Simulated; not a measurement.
# C2H5Cl3Ge: one molecule under many settings, part 2 of 2

Gaussian basis; the settings change from run to run.

**7. BLYP/def2-SVPD**

Set apart from the defaults: unrestricted orbitals, atoms shaken by 0.15 Å, a grid of angular degree 23, D3(BJ) with three-body dispersion, relativity set to none.

The input, in.yaml:

```yaml
crystal:
  periodic: [false, false, false]
  atoms:
    - {symbol: C, position_ang: [0.002626, -1.100775, 1.049901]}
    - {symbol: C, position_ang: [0.900885, -0.497861, -0.341665]}
    - {symbol: Ge, position_ang: [-0.442573, 0.944212, -0.732122]}
    - {symbol: Cl, position_ang: [-2.361864, 0.723845, -0.944550]}
    - {symbol: Cl, position_ang: [0.430989, 2.195797, -2.644042]}
    - {symbol: Cl, position_ang: [-0.502722, 2.547559, 0.847675]}
    - {symbol: H, position_ang: [0.682375, -1.899614, 1.090578]}
    - {symbol: H, position_ang: [-1.117425, -1.670029, 0.795524]}
    - {symbol: H, position_ang: [0.279870, -0.186689, 2.044051]}
    - {symbol: H, position_ang: [0.592961, -1.056002, -1.306144]}
    - {symbol: H, position_ang: [1.893886, 0.138406, -0.438394]}
basis:
  gaussian: {orbitals: def2-SVPD, final_grid: {core_spheres: 8, valence_spheres: 7, degree: 23}}
magnetization: {spin_polarized: true, initial_magnetization: 0}
hamiltonian: {xc: {name: BLYP}, dispersion: d3bjatm, pseudopotentials: {relativity: none}}
output: {forces: true}
```

The run is started by

```sh
$ dft run in.yaml --threads 4 --pin off --events-out ev --progress --plain --max-ram 11315MiB
```

The program printed:

```text
Functional definition: BLYP
  name "BLYP"
  cite "Becke, Phys. Rev. A 38, 3098 (1988) doi:10.1103/PhysRevA.38.3098"
  cite "Lee, Yang & Parr, Phys. Rev. B 37, 785 (1988) doi:10.1103/PhysRevB.37.785"
  parameter beta = 0.0042
  parameter a = 0.04918
  parameter b = 0.132
  parameter c = 0.2533
  parameter d = 0.349
  exchange = b88_x(beta = beta)
  correlation = lyp_c(a = a, b = b, c = c, d = d)
1895 factors; their error is unknown
mean field evaluation 1: about -96212.6441 eV, gradient 4.4e1 eV
mean field evaluation 2: about -96182.6389 eV, gradient 8.3e1 eV
mean field evaluation 4: about -96221.5550 eV, gradient 8.0e0 eV
mean field evaluation 8: about -96221.9024 eV, gradient 2.4e-1 eV
mean field evaluation 16: about -96221.8229 eV, gradient 1.8e-3 eV
mean field -96221.82288924 eV, -3536.0867696854 hartree, gradient 3.3e-5 eV, S^2 0.000000; 0 other end points of the search recorded, 0 dependent functions left out
the calculation of the forces begins
reference -96221.82327151 eV, -3536.0867837338 hartree; 50, 50 occupied and 149, 149 virtual orbitals, 1895 factors
Total energy: -96222.61400589 eV, -3536.1158426860 hartree
Atom 0 at     0.002626    -1.100775     1.049901 Å, force     0.839085     2.072008    -0.282983 eV/Å
Atom 1 at     0.900885    -0.497861    -0.341665 Å, force    -3.067414     1.366648    -1.055365 eV/Å
Atom 2 at    -0.442573     0.944212    -0.732122 Å, force     6.432309     2.931699    -0.339406 eV/Å
Atom 3 at    -2.361864     0.723845    -0.944550 Å, force    -5.775301    -1.258754    -1.026694 eV/Å
Atom 4 at     0.430989     2.195797    -2.644042 Å, force    -0.597854    -0.878046     1.091018 eV/Å
Atom 5 at    -0.502722     2.547559     0.847675 Å, force     0.408322    -0.175513     0.034125 eV/Å
Atom 6 at     0.682375    -1.899614     1.090578 Å, force     0.915330    -1.868314     1.463121 eV/Å
Atom 7 at    -1.117425    -1.670029     0.795524 Å, force     2.738399     2.327623     0.675810 eV/Å
Atom 8 at     0.279870    -0.186689     2.044051 Å, force    -1.471838    -2.857296    -2.725306 eV/Å
Atom 9 at     0.592961    -1.056002    -1.306144 Å, force     1.115735     0.005081     1.285587 eV/Å
Atom 10 at     1.893886     0.138406    -0.438394 Å, force    -1.536773    -1.665136     0.880094 eV/Å
Dipole moment:     0.025573    -1.030982     0.395578 e Å
```

Run time: 3.5 s. Hardware: 4 threads of Arm Neoverse V2, shared host; peak memory 0.37 GiB.

Largest force 7.077 eV/Å, dipole 5.31 D, ⟨S²⟩ 0.000.

**8. BLYP/def2-SVP**

Options: charge -1, multiplicity 2, restricted open-shell orbitals, D4 dispersion.

The input, in.yaml:

```yaml
crystal:
  periodic: [false, false, false]
  atoms:
    - {symbol: C, position_ang: [0.109431, -1.115502, 0.993101]}
    - {symbol: C, position_ang: [0.620891, -0.426375, -0.261601]}
    - {symbol: Ge, position_ang: [-0.397402, 1.159796, -0.711444]}
    - {symbol: Cl, position_ang: [-2.457295, 0.689335, -1.046439]}
    - {symbol: Cl, position_ang: [0.344600, 2.104405, -2.478193]}
    - {symbol: Cl, position_ang: [-0.325891, 2.599012, 0.869853]}
    - {symbol: H, position_ang: [0.710974, -2.000540, 1.211518]}
    - {symbol: H, position_ang: [-0.927307, -1.437469, 0.877940]}
    - {symbol: H, position_ang: [0.160942, -0.455338, 1.861044]}
    - {symbol: H, position_ang: [0.568356, -1.076512, -1.138447]}
    - {symbol: H, position_ang: [1.657900, -0.097811, -0.156631]}
basis:
  gaussian: {orbitals: def2-SVP}
total_charge: -1
magnetization: {spin_polarized: false, initial_magnetization: 1}
hamiltonian: {xc: {name: BLYP}, dispersion: d4}
output: {forces: true}
```

Same command.

The program printed:

```text
Functional definition: BLYP
  name "BLYP"
  cite "Becke, Phys. Rev. A 38, 3098 (1988) doi:10.1103/PhysRevA.38.3098"
  cite "Lee, Yang & Parr, Phys. Rev. B 37, 785 (1988) doi:10.1103/PhysRevB.37.785"
  parameter beta = 0.0042
  parameter a = 0.04918
  parameter b = 0.132
  parameter c = 0.2533
  parameter d = 0.349
  exchange = b88_x(beta = beta)
  correlation = lyp_c(a = a, b = b, c = c, d = d)
1542 factors; their error is unknown
mean field evaluation 1: about -96215.4705 eV, gradient 5.7e1 eV
mean field evaluation 2: about -96194.8148 eV, gradient 1.0e2 eV
mean field evaluation 4: about -96223.1612 eV, gradient 9.7e0 eV
mean field evaluation 8: about -96223.5114 eV, gradient 3.1e-1 eV
mean field evaluation 16: about -96223.4224 eV, gradient 3.6e-3 eV
mean field evaluation 32: about -96222.5083 eV, gradient 6.8e0 eV
mean field -96223.42235132 eV, -3536.1455488327 hartree, gradient 2.0e-5 eV, S^2 0.750000; 4 other end points of the search recorded, 0 dependent functions left out
the calculation of the forces begins
reference -96223.42270650 eV, -3536.1455618854 hartree; 51, 50 occupied and 88, 89 virtual orbitals, 1542 factors
Total energy: -96224.26473850 eV, -3536.1765059908 hartree
Atom 0 at     0.109431    -1.115502     0.993101 Å, force     0.396836    -0.181191    -0.259293 eV/Å
Atom 1 at     0.620891    -0.426375    -0.261601 Å, force     0.797822    -1.343892     0.454665 eV/Å
Atom 2 at    -0.397402     1.159796    -0.711444 Å, force     0.312044    -0.458940     0.110179 eV/Å
Atom 3 at    -2.457295     0.689335    -1.046439 Å, force    -4.129986    -1.470887    -0.607928 eV/Å
Atom 4 at     0.344600     2.104405    -2.478193 Å, force     1.867838     1.513045    -3.584590 eV/Å
Atom 5 at    -0.325891     2.599012     0.869853 Å, force     0.461624     2.641203     3.517443 eV/Å
Atom 6 at     0.710974    -2.000540     1.211518 Å, force     0.250370    -0.595873     0.317131 eV/Å
Atom 7 at    -0.927307    -1.437469     0.877940 Å, force    -0.669006    -0.134875    -0.080813 eV/Å
Atom 8 at     0.160942    -0.455338     1.861044 Å, force    -0.011552     0.458112     0.512395 eV/Å
Atom 9 at     0.568356    -1.076512    -1.138447 Å, force     0.045135    -0.498126    -0.475379 eV/Å
Atom 10 at     1.657900    -0.097811    -0.156631 Å, force     0.678874     0.071422     0.096191 eV/Å
Dipole moment:     0.221332    -0.383975     0.136645 e Å
```

Wall time 4.3 s (4 threads of Arm Neoverse V2, shared host); peak memory 0.28 GiB.

Largest force 4.426 eV/Å.

**9. wB97X-V/x2c-TZVPPall**

This run has coordinates scaled by 1.12.

The input, in.yaml:

```yaml
crystal:
  periodic: [false, false, false]
  atoms:
    - {symbol: C, position_ang: [0.122563, -1.249362, 1.112273]}
    - {symbol: C, position_ang: [0.695398, -0.477540, -0.292993]}
    - {symbol: Ge, position_ang: [-0.445091, 1.298971, -0.796818]}
    - {symbol: Cl, position_ang: [-2.752171, 0.772055, -1.172012]}
    - {symbol: Cl, position_ang: [0.385952, 2.356934, -2.775577]}
    - {symbol: Cl, position_ang: [-0.364998, 2.910893, 0.974235]}
    - {symbol: H, position_ang: [0.796291, -2.240605, 1.356900]}
    - {symbol: H, position_ang: [-1.038584, -1.609966, 0.983292]}
    - {symbol: H, position_ang: [0.180255, -0.509979, 2.084370]}
    - {symbol: H, position_ang: [0.636558, -1.205693, -1.275061]}
    - {symbol: H, position_ang: [1.856848, -0.109549, -0.175427]}
basis:
  gaussian: {orbitals: x2c-TZVPPall}
hamiltonian: {xc: {name: wB97X-V}}
output: {forces: true}
```

Launched as before.

The program printed:

```text
Functional definition: wB97X-V
  name "wB97X-V"
  cite "Mardirossian & Head-Gordon, Phys. Chem. Chem. Phys. 16, 9904 (2014) doi:10.1039/C3CP54374A"
  cite "Becke, J. Chem. Phys. 107, 8554 (1997) doi:10.1063/1.475007"
  cite "Vydrov & Van Voorhis, J. Chem. Phys. 133, 244103 (2010) doi:10.1063/1.3521275"
  parameter omega = 0.3/bohr
  parameter cx = 0.167
  parameter cx1 = 0.603
  parameter cx2 = 1.194
  parameter css0 = 0.556
  parameter css1 = -0.257
  parameter cos0 = 1.219
  parameter cos1 = -1.850
  parameter b = 6.0
  parameter c = 0.01
  exchange = spin_sum(e_x_unif_sr(omega)*poly(b97_u_x, 1 - cx, cx1, cx2)) + cx*exact_x_sr(omega) + exact_x_lr(omega)
  correlation = spin_sum(e_c_pw_same_spin*poly(b97_u_same, css0, css1))
      + integral(e_c_pw_opposite_spin*poly(b97_u_opposite, cos0, cos1)) + vv10(b, c)
1963 factors; their error is unknown
371 factors; integrals over basis functions are off by at most 2.0e-5 eV
mean field evaluation 1: about -96940.0219 eV, gradient 4.0e1 eV
mean field evaluation 2: about -96940.6410 eV, gradient 4.4e1 eV
mean field evaluation 4: about -96943.7762 eV, gradient 1.5e0 eV
mean field evaluation 8: about -96943.7932 eV, gradient 1.7e-1 eV
mean field evaluation 16: about -96943.9292 eV, gradient 7.6e-4 eV
mean field -96943.92918800 eV, -3562.6236867038 hartree, gradient 8.8e-5 eV, S^2 0.000000; 0 other end points of the search recorded, 0 dependent functions left out
the calculation of the forces begins
reference -96943.92918581 eV, -3562.6236866233 hartree; 50, 50 occupied and 256, 256 virtual orbitals, 1963 factors
Total energy: -96943.92918581 eV, -3562.6236866233 hartree
Relativity: scalar
Atom 0 at     0.122563    -1.249362     1.112273 Å, force    -0.262893     0.041643     0.250296 eV/Å
Atom 1 at     0.695398    -0.477540    -0.292993 Å, force     0.713242    -0.812220     0.021091 eV/Å
Atom 2 at    -0.445091     1.298971    -0.796818 Å, force    -0.252998     0.275800     0.008649 eV/Å
Atom 3 at    -2.752171     0.772055    -1.172012 Å, force     2.746582     0.657226     0.446231 eV/Å
Atom 4 at     0.385952     2.356934    -2.775577 Å, force    -1.019208    -1.251004     2.380373 eV/Å
Atom 5 at    -0.364998     2.910893     0.974235 Å, force    -0.115880    -1.906760    -2.126948 eV/Å
Atom 6 at     0.796291    -2.240605     1.356900 Å, force    -1.634784     2.632242    -0.820882 eV/Å
Atom 7 at    -1.038584    -1.609966     0.983292 Å, force     3.046603     1.011210     0.188061 eV/Å
Atom 8 at     0.180255    -0.509979     2.084370 Å, force    -0.092385    -1.821989    -2.647900 eV/Å
Atom 9 at     0.636558    -1.205693    -1.275061 Å, force    -0.023042     1.971391     2.539248 eV/Å
Atom 10 at     1.856848    -0.109549    -0.175427 Å, force    -3.105237    -0.797539    -0.238219 eV/Å
Dipole moment:     0.462358    -0.790890     0.273977 e Å
```

Wall time 17 s (4 threads of Arm Neoverse V2, shared host); peak memory 1.6 GiB.

Largest force 3.216 eV/Å, dipole 4.59 D.

**10. r2SCANh/aug-cc-pVTZ**

Options: atoms shaken by 0.03 Å, the search for lower states set to off.

The input, in.yaml:

```yaml
crystal:
  periodic: [false, false, false]
  atoms:
    - {symbol: C, position_ang: [0.112257, -1.141875, 1.005526]}
    - {symbol: C, position_ang: [0.631799, -0.418217, -0.266836]}
    - {symbol: Ge, position_ang: [-0.408237, 1.191766, -0.674046]}
    - {symbol: Cl, position_ang: [-2.433619, 0.695990, -1.000478]}
    - {symbol: Cl, position_ang: [0.355481, 2.074623, -2.449652]}
    - {symbol: Cl, position_ang: [-0.286029, 2.609867, 0.894421]}
    - {symbol: H, position_ang: [0.676887, -1.934539, 1.183506]}
    - {symbol: H, position_ang: [-0.917867, -1.497273, 0.882081]}
    - {symbol: H, position_ang: [0.184961, -0.453501, 1.861586]}
    - {symbol: H, position_ang: [0.613890, -1.021266, -1.140362]}
    - {symbol: H, position_ang: [1.677818, -0.108043, -0.152309]}
basis:
  gaussian: {orbitals: aug-cc-pVTZ}
hamiltonian: {xc: {name: r2SCANh}}
scf: {lower_state_search: off}
output: {forces: true}
```

Launched as before.

The program printed:

```text
Functional definition: r2SCANh
  name "r2SCANh"
  cite "Bursch, Neugebauer, Ehlert & Grimme, J. Chem. Phys. 156, 134105 (2022) doi:10.1063/5.0086040"
  cite "Furness, Kaplan, Ning, Perdew & Sun, J. Phys. Chem. Lett. 11, 8208 (2020) doi:10.1021/acs.jpclett.0c02405"
  cite "Furness, Kaplan, Ning, Perdew & Sun, J. Phys. Chem. Lett. 11, 9248 (2020) doi:10.1021/acs.jpclett.0c03077"
  parent r2scan
  parameter a = 0.1
  parameter k0 = 0.174
  parameter k1 = 0.065
  parameter a1 = 4.9479
  exchange = (1 - a)*r2scan_x(k0 = k0, k1 = k1, a1 = a1) + a*exact_x
  correlation = r2scan_c
these checks for a lower state are left out or cut short: stability, starts, cluster_reference, orbital_swaps, neighbouring_geometries, increment
2200 factors; their error is unknown
mean field evaluation 1: about -96234.2667 eV, gradient 6.8e1 eV
mean field evaluation 2: about -96222.2599 eV, gradient 9.2e1 eV
mean field evaluation 4: about -96244.8695 eV, gradient 5.4e0 eV
mean field evaluation 8: about -96244.9316 eV, gradient 2.5e-1 eV
mean field evaluation 16: about -96244.9991 eV, gradient 4.8e-3 eV
mean field -96244.99914265 eV, -3536.9384812890 hartree, gradient 4.7e-6 eV, S^2 0.000000; 0 other end points of the search recorded, 0 dependent functions left out
the calculation of the forces begins
reference -96244.99916665 eV, -3536.9384821708 hartree; 50, 50 occupied and 366, 366 virtual orbitals, 2200 factors
Total energy: -96244.99916665 eV, -3536.9384821708 hartree
Atom 0 at     0.112257    -1.141875     1.005526 Å, force    -2.198990     3.820255    -1.220308 eV/Å
Atom 1 at     0.631799    -0.418217    -0.266836 Å, force    -0.139644     0.647321     1.223484 eV/Å
Atom 2 at    -0.408237     1.191766    -0.674046 Å, force     0.805495    -0.792991     0.020663 eV/Å
Atom 3 at    -2.433619     0.695990    -1.000478 Å, force    -0.528846    -0.043744    -0.051256 eV/Å
Atom 4 at     0.355481     2.074623    -2.449652 Å, force     0.050149     0.227109    -0.254702 eV/Å
Atom 5 at    -0.286029     2.609867     0.894421 Å, force    -0.035846     0.267446     0.257158 eV/Å
Atom 6 at     0.676887    -1.934539     1.183506 Å, force     2.592768    -3.530515     0.871278 eV/Å
Atom 7 at    -0.917867    -1.497273     0.882081 Å, force     0.175554     0.318531     0.066222 eV/Å
Atom 8 at     0.184961    -0.453501     1.861586 Å, force    -0.225907    -0.343496    -0.233059 eV/Å
Atom 9 at     0.613890    -1.021266    -1.140362 Å, force    -0.252521    -0.666615    -0.799912 eV/Å
Atom 10 at     1.677818    -0.108043    -0.152309 Å, force    -0.242212     0.096698     0.120434 eV/Å
Dipole moment:     0.261454    -0.480747     0.180280 e Å
Checks for a lower state left out: stability, starts, cluster_reference, orbital_swaps, neighbouring_geometries, increment
```

It took 22 s on 4 threads of Arm Neoverse V2, shared host; peak memory 2.7 GiB.

Largest force 4.574 eV/Å, dipole 2.77 D.

**11. The runs in one table**

```csv
level,charge,multiplicity,geometry,functions,energy (eV),time
B3LYP/aug-pcseg-2,0,1,scaled,416,-96823.087,83 s
LC-wPBE/def2-mTZVPP,1,2,relaxed,180,-96217.057,14 s
BHLYP/def2-SVPD,0,1,shaken,199,-96222.041,5.5 s
wB97M-V/aug-cc-pVTZ,0,1,relaxed,416,-96243.598,32 s
PBE/aug-cc-pVTZ,0,1,"relaxed, point charge",416,-96223.070,9 s
BLYP/def2-SVPD,0,1,shaken,199,-96222.614,3.5 s
BLYP/def2-SVP,-1,2,relaxed,139,-96224.265,4.3 s
wB97X-V/x2c-TZVPPall,0,1,scaled,306,-96943.929,17 s
r2SCANh/aug-cc-pVTZ,0,1,shaken,416,-96244.999,22 s
```

**12. Results**

This closing draws on all 2 parts.

| quantity | value |
| --- | --- |
| runs | 9 |
| quickest | BLYP/def2-SVPD, 3.5 s |
| slowest | B3LYP/aug-pcseg-2, 83 s |

The runs differ in state or geometry as well as level, so their energies can't be set against each other. B3LYP/aug-pcseg-2 took 24 times as long as BLYP/def2-SVPD. The jobs differ in tasks and options as well as level. At the PBE0-D4/def2-TZVP geometry and in the same state, the sound runs without point charges leave forces up to 0.28 eV/Å (wB97M-V/aug-cc-pVTZ), against 11.0 eV/Å where the atoms were moved.
